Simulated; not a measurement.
**InGaAs2: energies, forces and stress near the listed structure**

How do energy, forces, pressure and gap of InGaAs2 change under further strains and shifts, swapped elements, distortions that keep the symmetry? Each case is one self-consistent run.

Method: DFT PBE, scalar-relativistic, plane waves, PAW.

**1. Starting point**

Symmetry: R3m, No. 160, trigonal system. Conventional cell: a = 4.229 Å, b = 4.229 Å, c = 20.702 Å, α = 90.00°, β = 90.00°, γ = 120.00°. In (site symmetry 3m) is surrounded by 4 As at 2.62 to 2.68 Å. Ga (site symmetry 3m) is surrounded by 4 As at 2.48 to 2.56 Å. Around As (site symmetry 3m) lie 1 Ga at 2.48 Å and 3 In at 2.62 Å. Around As (site symmetry 3m) lie 3 Ga at 2.56 Å and 1 In at 2.68 Å.

Coordinates:

```
In Ga As
1.0
     2.11442    1.22076    6.90051
    -2.11442    1.22076    6.90051
     0.00000   -2.44152    6.90051
In Ga As
1 1 2
Cartesian
  0.0000 0.0000 12.9355
  0.0000 0.0000 2.5833
  0.0000 0.0000 0.0983
  0.0000 0.0000 10.2598
```

The structure comes from the Materials Project (structure only).

**2. A change within the space group**

Against the listed cell: strain xx, yy, zz, yz, xz, xy = -5.6, -5.6, +0.4, +0.0, +0.0, +0.0 %; atoms moved by 0.10 Å root mean square, at most 0.13 Å.

File input.yaml:

```yaml
crystal:
  lattice:
    - [1.9962615227, 1.1525421276, 6.9289406969]
    - [-1.9962615227, 1.1525421276, 6.9289406969]
    - [0.0, -2.305084255, 6.9289406969]
  atoms:
    - { symbol: In, position: [0.6190381813, 0.6190381813, 0.6190381813] }
    - { symbol: Ga, position: [0.121467426, 0.121467426, 0.121467426] }
    - { symbol: As, position: [0.0111443714, 0.0111443714, 0.0111443714] }
    - { symbol: As, position: [0.4983510213, 0.4983510213, 0.4983510213] }
basis:
  ecutwfc: 420
kpoints:
  mp_grid: { grid: [12, 12, 12] }
hamiltonian:
  xc: pbe
scf:
  occupations: { method: gaussian, width: 0.1 }
output:
  forces: true
  stress: true
  eigenvalues: true
```

Started as:

```sh
dft run input.yaml --threads 1 --pin off --max-ram 1331MiB --backend cpu --events-out ev --progress --plain --runs-dir out
```

Standard output, cut to the lines that bear on the results:

```text
Warning: RAYON_NUM_THREADS=1 ignored (pool sized by the plan → 1); use --threads N
[...]
Pseudopotentials: kind: paw
Pseudopotential: In, paw, valence charge 13, recommended cutoff 420 eV (normal), In.paw
Pseudopotential: Ga, paw, valence charge 13, recommended cutoff 420 eV (normal), Ga.paw
Pseudopotential: As, paw, valence charge 15, recommended cutoff 420 eV (normal), As.paw
Functional definition: PBE
[...]
Crystal: 4 atoms, lattice volume = 95.652 Å³
Basis set: ecut = 420 eV, 1895 PW (Γ), FFT grids on a1−a3, a2−a3, a3, exchange–correlation on 54×54×100 points (8 copies of the dense FFT grid, shifted against one another)
Bands: 34, of which v1, the nominal top of the filled ones, is band 28 counted from 1 (27 counted from 0)
Symmetry: 6 space group operations
Space group: R3m (ITA 160), of the structure as read, at distance tolerance 4.6e-5 Å
k-points: 189 of 1728 (time reversal used)
[...]
SCF iter   1: F=—  HF=-19093.781736 eV  |F-HF|=—  |Δ(HF+E_count)|=         —  Δρ=2.16e-3  dr2=1.66e-2  ethr=1.77e-3  ⟨swp⟩=6.0  Hψ=26100  notcnv=0
[...]
SCF iter   8: F=-19093.775616 eV  HF=-19093.775616 eV  |F-HF|=9.99e-9  |Δ(HF+E_count)|=   2.13e-7  Δρ=3.33e-6  dr2=1.49e-8  ethr=1.79e-10  ⟨swp⟩=8.6  Hψ=28560  notcnv=0
[...]
SCF converged after 8 iterations
Free energy (F): -19093.775616 eV
[...]
E sigma→0 (E₀):  -19093.775428 eV
Entropy (-TS):   -0.000376 eV (-0.094 meV/atom)
Fermi energy:    9.186893 eV
[...]
--- Forces (eV/Å), atoms counted from 1 ---
  atom   1  In     0.00000000     0.00000000     1.34040679
  atom   2  Ga    -0.00000000     0.00000000     1.38757615
  atom   3  As    -0.00000000    -0.00000000    -1.76833274
  atom   4  As    -0.00000000    -0.00000000    -0.95964697
[...]
--- Stress (GPa, compression-positive) ---
        6.359947       0.000000       0.000000
        0.000000       6.359947       0.000000
        0.000000       0.000000       8.577734
  P = ⅓ Tr σ = 7.0992 GPa (70.992 kbar)
--- Band table (eV; the first three rows and the last of 189) ---
[...]
```

Run time: 91 s. Hardware: 1 thread of an x86-64 CPU, shared host; peak memory 0.71 GiB.

**3. Substitution of an element, cell strained: As → P, first probe**

Against the listed cell: P takes all sites of As, and lengths are scaled by 0.971 as a first guess of the size; strain xx, yy, zz, yz, xz, xy = +1.8, +1.8, +1.8, +0.0, +0.0, +0.0 %.

File input.yaml:

```yaml
crystal:
  lattice:
    - [2.0901346258, 1.2067397889, 6.8212701332]
    - [-2.0901346258, 1.2067397889, 6.8212701332]
    - [0.0, -2.4134795776, 6.8212701332]
  atoms:
    - { symbol: In, position: [0.624858, 0.624858, 0.624858] }
    - { symbol: Ga, position: [0.124789, 0.124789, 0.124789] }
    - { symbol: P, position: [0.00475, 0.00475, 0.00475] }
    - { symbol: P, position: [0.495604, 0.495604, 0.495604] }
basis:
  ecutwfc: 420
kpoints:
  mp_grid: { grid: [6, 6, 6] }
hamiltonian:
  xc: pbe
scf:
  occupations: { method: gaussian, width: 0.1 }
output:
  forces: true
  stress: true
  eigenvalues: true
```

Started as:

```sh
dft run input.yaml --threads 1 --pin off --max-ram 1331MiB --backend cpu --events-out ev --progress --plain --runs-dir out
```

Standard output, cut to the lines that bear on the results:

```text
[...]
SCF converged after 7 iterations
Free energy (F): -10893.269200 eV
[...]
E sigma→0 (E₀):  -10893.268869 eV
Entropy (-TS):   -0.000662 eV (-0.165 meV/atom)
Fermi energy:    5.667097 eV
[...]
--- Forces (eV/Å), atoms counted from 1 ---
  atom   1  In     0.00000000     0.00000000     0.04806603
  atom   2  Ga     0.00000000    -0.00000000    -0.09860546
  atom   3  P      0.00000000     0.00000000     0.06845097
  atom   4  P      0.00000000    -0.00000000    -0.01789727
[...]
--- Stress (GPa, compression-positive) ---
       -4.684129       0.000000       0.000000
        0.000000      -4.684129      -0.000000
        0.000000      -0.000000      -4.712055
  P = ⅓ Tr σ = -4.6934 GPa (-46.934 kbar)
--- Band table (eV; the first three rows and the last of 32) ---
  k-point 0: bands = ["-8.9507", "-8.9112", "-8.9112", "-8.8687", "-8.8687", "-8.4594", "-8.4195", "-8.4195", "-8.3128", "-8.3128", "-5.6057", "-4.0771", "-0.0258", "4.5928", "4.5928", "5.4343", "5.5922", "5.5922", "5.6919", "6.9116", "9.4259", "9.4259"]
[...]
```

Run time: 12 s. Hardware: 1 thread of an x86-64 CPU, shared host; peak memory 0.39 GiB.

**4. One element swapped, cell strained: As → P**

input.yaml, as its differences from that of step 3:

```diff
@@ -13,3 +13,3 @@
 kpoints:
-  mp_grid: { grid: [6, 6, 6] }
+  mp_grid: { grid: [12, 12, 12] }
 hamiltonian:
@@ -17,3 +17,3 @@
 scf:
-  occupations: { method: gaussian, width: 0.1 }
+  occupations: { method: gaussian, width: 0.01 }
 output:
```

Started as:

```sh
dft run input.yaml --threads 1 --pin off --max-ram 1331MiB --backend cpu --events-out ev --progress --plain --runs-dir out
```

Standard output, cut to the lines that bear on the results:

```text
Warning: RAYON_NUM_THREADS=1 ignored (pool sized by the plan → 1); use --threads N
[...]
Pseudopotentials: kind: paw
Pseudopotential: In, paw, valence charge 13, recommended cutoff 420 eV (normal), In.paw
Pseudopotential: Ga, paw, valence charge 13, recommended cutoff 420 eV (normal), Ga.paw
Pseudopotential: P, paw, valence charge 5, recommended cutoff 420 eV (normal), P.paw
Functional definition: PBE
[...]
Crystal: 4 atoms, lattice volume = 103.230 Å³
Basis set: ecut = 420 eV, 1973 PW (Γ), FFT grids on a1−a3, a2−a3, a3, exchange–correlation on 60×60×100 points (8 copies of the dense FFT grid, shifted against one another)
Bands: 22, of which v1, the nominal top of the filled ones, is band 18 counted from 1 (17 counted from 0)
Symmetry: 6 space group operations
Space group: R3m (ITA 160), of the structure as read, at distance tolerance 4.7e-5 Å
k-points: 189 of 1728 (time reversal used)
[...]
SCF iter   1: F=—  HF=-10893.288761 eV  |F-HF|=—  |Δ(HF+E_count)|=         —  Δρ=1.78e-3  dr2=1.02e-2  ethr=1.77e-3  ⟨swp⟩=7.0  Hψ=22109  notcnv=0
[...]
SCF iter   7: F=-10893.283880 eV  HF=-10893.283880 eV  |F-HF|=6.22e-8  |Δ(HF+E_count)|=   2.21e-6  Δρ=8.23e-6  dr2=9.30e-8  ethr=2.78e-10  ⟨swp⟩=5.0  Hψ=22406  notcnv=0
[...]
SCF converged after 7 iterations
Free energy (F): -10893.283880 eV
[...]
E sigma→0 (E₀):  -10893.283880 eV
Fermi energy:    5.639592 eV
[...]
--- Forces (eV/Å), atoms counted from 1 ---
  atom   1  In     0.00000000     0.00000000     0.05166458
  atom   2  Ga     0.00000000    -0.00000000    -0.10715780
  atom   3  P      0.00000000     0.00000000     0.06892656
  atom   4  P      0.00000000    -0.00000000    -0.01341601
[...]
--- Stress (GPa, compression-positive) ---
       -4.727582       0.000000       0.000000
        0.000000      -4.727582       0.000000
        0.000000       0.000000      -4.661343
  P = ⅓ Tr σ = -4.7055 GPa (-47.055 kbar)
--- Band table (eV; the first three rows and the last of 189) ---
[... band rows left out ...]
[...]
```

Run time: 81 s. Hardware: 1 thread of an x86-64 CPU, shared host; peak memory 0.64 GiB.

**5. A distortion that keeps the symmetry**

The change: strain xx, yy, zz, yz, xz, xy = -0.7, -0.7, +5.3, +0.0, +0.0, +0.0 %; atoms moved by 0.10 Å root mean square, at most 0.13 Å.

File input.yaml:

```yaml
crystal:
  lattice:
    - [2.099381544, 1.2120784996, 7.2654785986]
    - [-2.099381544, 1.2120784996, 7.2654785986]
    - [0.0, -2.4241569991, 7.2654785986]
  atoms:
    - { symbol: In, position: [0.6311320785, 0.6311320785, 0.6311320785] }
    - { symbol: Ga, position: [0.1273758887, 0.1273758887, 0.1273758887] }
    - { symbol: As, position: [0.0023223684, 0.0023223684, 0.0023223684] }
    - { symbol: As, position: [0.4891706644, 0.4891706644, 0.4891706644] }
basis:
  ecutwfc: 420
kpoints:
  mp_grid: { grid: [12, 12, 12] }
hamiltonian:
  xc: pbe
scf:
  occupations: { method: gaussian, width: 0.1 }
output:
  forces: true
  stress: true
  eigenvalues: true
  populations: true
```

Started as:

```sh
dft run input.yaml --threads 1 --pin off --max-ram 1331MiB --backend cpu --events-out ev --progress --plain --runs-dir out
```

Standard output:

```text
Warning: RAYON_NUM_THREADS=1 ignored (pool sized by the plan → 1); use --threads N
basis.fft_grid_basis auto: the FFT boxes are laid along the combinations [[1, 0, -1], [0, 1, -1], [0, 0, 1]] of the cell's own vectors, 4.199, 4.199 and 7.659 Å long. The dense box has 30×30×54 points. Along the cell's own vectors, as sized, it would have 54×54×54, 3.24 times as many. Of the 6 symmetry operations that the crystal satisfies within crystal.symmetry.tolerance (time reversal apart; of a slab, those that keep its plane) the dense box along the cell's own vectors carries 6, and the one as laid loses 4 of those. basis.fft_grid_basis: typed keeps the cell's own vectors: state it where this run's energies or levels are differenced outside the engine with another run's, or held beside a run that keeps those vectors.
Engine: dft, x86_64-unknown-linux-gnu
Pseudopotentials: kind: paw
Pseudopotential: In, paw, valence charge 13, recommended cutoff 420 eV (normal), In.paw
Pseudopotential: Ga, paw, valence charge 13, recommended cutoff 420 eV (normal), Ga.paw
Pseudopotential: As, paw, valence charge 15, recommended cutoff 420 eV (normal), As.paw
Functional definition: PBE
  parameter kappa = 0.804
  parameter beta = 0.06672455060314922
  exchange = pbe_x(kappa = kappa, mu = beta*pi^2/3)
  correlation = pbe_c(beta = beta)
Crystal: 4 atoms, lattice volume = 110.927 Å³
Basis set: ecut = 420 eV, 2125 PW (Γ), FFT grids on a1−a3, a2−a3, a3, exchange–correlation on 60×60×108 points (8 copies of the dense FFT grid, shifted against one another)
Bands: 34, of which v1, the nominal top of the filled ones, is band 28 counted from 1 (27 counted from 0)
Symmetry: 6 space group operations
Space group: R3m (ITA 160), of the structure as read, at distance tolerance 4.8e-5 Å
k-points: 189 of 1728 (time reversal used)
Non-local potential: In, projectors of the file, l = 0: 2, l = 1: 2, l = 2: 2, l = 3: 2
Non-local potential: Ga, projectors of the file, l = 0: 2, l = 1: 2, l = 2: 3, l = 3: 1
Non-local potential: As, projectors of the file, l = 0: 2, l = 1: 2, l = 2: 3, l = 3: 1
PAW form: soft (Blöchl's): semilocal exchange-correlation on the pseudo side does not see the compensation charge
PAW one-centre angular grid: In, 590 points (default); XC on 64 Gauss nodes
PAW one-centre angular grid: Ga, 590 points (default); XC on 64 Gauss nodes
PAW one-centre angular grid: As, 590 points (default); XC on 64 Gauss nodes
Initial density: superposition of atomic densities (neutral atoms: chi_scale 0, normalization atom), corrected by the library's trained network
Initial wavefunctions: pseudopotential atomic-orbital guess
Functional: x = pbe(κ = 0.804, μ = 0.2195149727645171), c = pbe(β = 0.06672455060314922)
SCF iter   1: F=—  HF=-19093.845940 eV  |F-HF|=—  |Δ(HF+E_count)|=         —  Δρ=2.23e-3  dr2=1.85e-2  ethr=1.77e-3  ⟨swp⟩=6.0  Hψ=25836  notcnv=0
preconditioner: auto → Kerker (q_TF=auto, 2.435 Å⁻¹)  [metal: Δε(μ)=0.088 eV  Ē_g=14.000 eV  σ=0.100 eV  W_gap=0.44  n_scr=28 (ndim 8)  ℏωp=21.2 eV  f_vac=0.123  D(μ)=0.10/eV (n_scr^D=0)]
SCF iter   2: F=—  HF=-19093.841823 eV  |F-HF|=—  |Δ(HF+E_count)|=   4.12e-3  Δρ=1.44e-3  dr2=9.34e-3  ethr=3.30e-5  ⟨swp⟩=1.7  Hψ=9203  notcnv=0
SCF iter   3: F=—  HF=-19093.840739 eV  |F-HF|=—  |Δ(HF+E_count)|=   1.08e-3  Δρ=1.05e-3  dr2=2.41e-3  ethr=1.67e-5  ⟨swp⟩=2.0  Hψ=9510  notcnv=0
SCF iter   4: F=—  HF=-19093.839732 eV  |F-HF|=—  |Δ(HF+E_count)|=   1.01e-3  Δρ=4.69e-4  dr2=9.41e-4  ethr=4.30e-6  ⟨swp⟩=2.0  Hψ=9380  notcnv=0
SCF iter   5: F=—  HF=-19093.839637 eV  |F-HF|=—  |Δ(HF+E_count)|=   9.48e-5  Δρ=2.07e-4  dr2=2.46e-4  ethr=1.68e-6  ⟨swp⟩=2.1  Hψ=7097  notcnv=0
SCF iter   6: F=—  HF=-19093.839613 eV  |F-HF|=—  |Δ(HF+E_count)|=   2.43e-5  Δρ=1.39e-4  dr2=5.08e-5  ethr=4.39e-7  ⟨swp⟩=3.0  Hψ=11413  notcnv=0
SCF iter   7: F=—  HF=-19093.839606 eV  |F-HF|=—  |Δ(HF+E_count)|=   6.94e-6  Δρ=7.92e-5  dr2=1.56e-5  ethr=9.06e-8  ⟨swp⟩=2.0  Hψ=11525  notcnv=0  defer=1
SCF iter   8: F=—  HF=-19093.839607 eV  |F-HF|=—  |Δ(HF+E_count)|=   1.50e-6  Δρ=3.74e-5  dr2=3.30e-6  ethr=2.78e-8  ⟨swp⟩=2.0  Hψ=11408  notcnv=0  defer=1
SCF iter   9: F=—  HF=-19093.839608 eV  |F-HF|=—  |Δ(HF+E_count)|=   9.76e-7  Δρ=1.69e-5  dr2=5.34e-7  ethr=5.89e-9  ⟨swp⟩=2.0  Hψ=10460  notcnv=0  defer=1
SCF iter  10: F=—  HF=-19093.839609 eV  |F-HF|=—  |Δ(HF+E_count)|=   4.59e-7  Δρ=7.08e-6  dr2=1.47e-7  ethr=9.54e-10  ⟨swp⟩=2.0  Hψ=11406  notcnv=0  defer=1
```

Wall time 2 min (1 thread of an x86-64 CPU, shared host).

Time ran out before the run ended; nothing from it is used below.

(Continued in part 2 of 2.)
